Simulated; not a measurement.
# Molecular dynamics of ReH₈Br₆N₂

input.yaml

```yaml
accuracy: low
crystal:
  lattice:
    - [0.0, 5.279288, 5.279288]
    - [5.279288, 0.0, 5.279288]
    - [5.279288, 5.279288, 0.0]
  atoms:
    - { symbol: Re, position: [-0.00049431, -0.00522652, -0.00113468] }
    - { symbol: H, position: [0.27943312, 0.17052378, 0.16984805] }
    - { symbol: H, position: [0.51674472, 0.71741134, 0.9102827] }
    - { symbol: H, position: [0.69572883, 0.59475201, 0.70835676] }
    - { symbol: H, position: [0.61805713, 0.86779507, 0.63061048] }
    - { symbol: H, position: [0.11703264, 0.37130052, 0.3030311] }
    - { symbol: H, position: [0.04773872, 0.1486173, 0.39626826] }
    - { symbol: H, position: [0.26979106, 0.08098224, 0.41139506] }
    - { symbol: H, position: [0.77757371, 0.69489155, 0.80749307] }
    - { symbol: Br, position: [0.76749492, 0.76058397, 0.21267179] }
    - { symbol: Br, position: [0.22105568, 0.8029621, 0.72231246] }
    - { symbol: Br, position: [0.75300373, 0.22937002, 0.21766134] }
    - { symbol: Br, position: [0.76626875, 0.21668352, 0.77605107] }
    - { symbol: Br, position: [0.22142234, 0.78726059, 0.24393881] }
    - { symbol: Br, position: [0.2133426, 0.26204137, 0.78760294] }
    - { symbol: "N", position: [0.18048362, 0.19612313, 0.31619173] }
    - { symbol: "N", position: [0.66158928, 0.7149567, 0.76603743] }
basis:
  ecutwfc: 420.0
kpoints:
  mp_grid: { grid: [2, 2, 2] }
hamiltonian:
  xc: pbe
scf:
  occupations: { method: fermi_dirac, width: 0.05 }
  lower_state_search: "off"
md:
  timestep: 0.5
  n_steps: 230
  ensemble: nve
  temperature: 1920.0
  initial_velocities: maxwell_boltzmann
  seed: 881852
```

Run as:

```bash
$ dft run input.yaml --threads 1 --pin off --max-ram 3072MiB --backend cpu --events-out ev --progress --plain --runs-dir out
```

It goes on from the last frame of an earlier run, with new velocities.

Output, in part (step lines):

```
md step     0: t =     0.00 fs  T =  1920.0 K  F+E_penalty+E_count = -28468.15128394 eV  E_kin = 3.970867 eV  conserved = -28464.18041677 eV  (13 SCF iters)
md step     1: t =     0.50 fs  T =  1878.1 K  F+E_penalty+E_count = -28468.06130389 eV  E_kin = 3.884188 eV  conserved = -28464.17711611 eV  (11 SCF iters)
md step     2: t =     1.00 fs  T =  1780.6 K  F+E_penalty+E_count = -28467.85278883 eV  E_kin = 3.682488 eV  conserved = -28464.17030124 eV  (11 SCF iters)
md step     3: t =     1.50 fs  T =  1672.3 K  F+E_penalty+E_count = -28467.62356574 eV  E_kin = 3.458668 eV  conserved = -28464.16489784 eV  (11 SCF iters)
md step     4: t =     2.00 fs  T =  1590.8 K  F+E_penalty+E_count = -28467.45347734 eV  E_kin = 3.289977 eV  conserved = -28464.16349992 eV  (11 SCF iters)
md step     5: t =     2.50 fs  T =  1546.9 K  F+E_penalty+E_count = -28467.36427917 eV  E_kin = 3.199188 eV  conserved = -28464.16509089 eV  (6 SCF iters)
md step     6: t =     3.00 fs  T =  1530.0 K  F+E_penalty+E_count = -28467.33141772 eV  E_kin = 3.164275 eV  conserved = -28464.16714282 eV  (5 SCF iters)
md step     7: t =     3.50 fs  T =  1523.9 K  F+E_penalty+E_count = -28467.31991534 eV  E_kin = 3.151617 eV  conserved = -28464.16829877 eV  (4 SCF iters)
[... lines left out ...]
md step   229: t =   114.50 fs  T =  1816.3 K  F+E_penalty+E_count = -28467.92944698 eV  E_kin = 3.756368 eV  conserved = -28464.17307881 eV  (8 SCF iters)
md step   230: t =   115.00 fs  T =  1743.6 K  F+E_penalty+E_count = -28467.77622937 eV  E_kin = 3.605946 eV  conserved = -28464.17028359 eV  (10 SCF iters)
```

The steps, from the saved trajectory:

| time (fs) | T (K) | potential energy less start (eV) | conserved less start (meV/atom) |
| --- | --- | --- | --- |
| 0.0 | 1920 | 0.000 | 0.00 |
| 3.5 | 1524 | 0.831 | 0.71 |
| 7.0 | 1664 | 0.538 | 0.55 |
| 10.5 | 1966 | -0.095 | 0.07 |
| 14.0 | 1591 | 0.694 | 0.82 |
| 17.5 | 1610 | 0.653 | 0.73 |
| 21.0 | 1910 | 0.025 | 0.20 |
| 24.5 | 1712 | 0.442 | 0.63 |
| 28.0 | 1576 | 0.726 | 0.90 |
| 31.5 | 1715 | 0.435 | 0.66 |
| 35.0 | 1721 | 0.422 | 0.58 |
| 38.5 | 1428 | 1.037 | 1.10 |
| 42.0 | 1589 | 0.695 | 0.63 |
| 45.5 | 1446 | 0.992 | 0.63 |
| 49.0 | 1432 | 1.025 | 0.88 |
| 52.5 | 1488 | 0.903 | 0.58 |
| 56.0 | 1215 | 1.470 | 0.73 |
| 59.5 | 1335 | 1.224 | 0.84 |
| 63.0 | 1535 | 0.803 | 0.47 |
| 66.5 | 1162 | 1.583 | 0.91 |
| 70.0 | 1312 | 1.274 | 0.93 |
| 73.5 | 1507 | 0.869 | 0.83 |
| 77.0 | 1234 | 1.435 | 0.98 |
| 80.5 | 1328 | 1.240 | 0.89 |
| 84.0 | 1552 | 0.772 | 0.73 |
| 87.5 | 1335 | 1.225 | 0.84 |
| 91.0 | 1434 | 1.020 | 0.85 |
| 94.5 | 1499 | 0.887 | 0.96 |
| 98.0 | 1517 | 0.844 | 0.57 |
| 101.5 | 1523 | 0.833 | 0.73 |
| 105.0 | 1642 | 0.588 | 0.78 |
| 108.5 | 1504 | 0.870 | 0.64 |
| 112.0 | 1557 | 0.765 | 0.87 |

The run went to its last step. The conserved energy stayed within 1.2 meV per atom of its start (net change 0.6 meV per atom), so the integration is sound. A run of 0.12 ps of so small a system gives no equilibrium averages. Limits of this set-up: coarse k mesh, odd electron count without spin, low accuracy level.

Mean squared displacements from the first frame to the last, about the centre of mass: Re 0.04 Å², H 2.87 Å², Br 0.44 Å², N 0.93 Å².

Last frame:

```xyz
17
Lattice="0.0000 5.2793 5.2793 5.2793 0.0000 5.2793 5.2793 5.2793 0.0000" Properties=species:S:1:pos:R:3
Re -0.081 -0.192 0.054
H 1.749 2.984 3.336
H 7.576 7.301 7.474
H 8.375 8.890 7.619
H 7.959 7.847 9.022
H 2.486 1.771 2.673
H 2.977 3.269 2.135
H 3.438 2.380 3.671
H 9.192 7.380 8.102
Br 6.040 5.739 8.071
Br 8.024 5.168 4.795
Br 2.499 5.230 5.642
Br 5.269 7.855 4.800
Br 5.105 2.396 5.345
Br 4.863 5.114 2.438
N 2.604 2.687 2.924
N 8.294 7.874 8.067
```

Time of the run: 22 min on 1 thread of Arm Neoverse V1, on a shared host, peak memory 0.62 GiB.
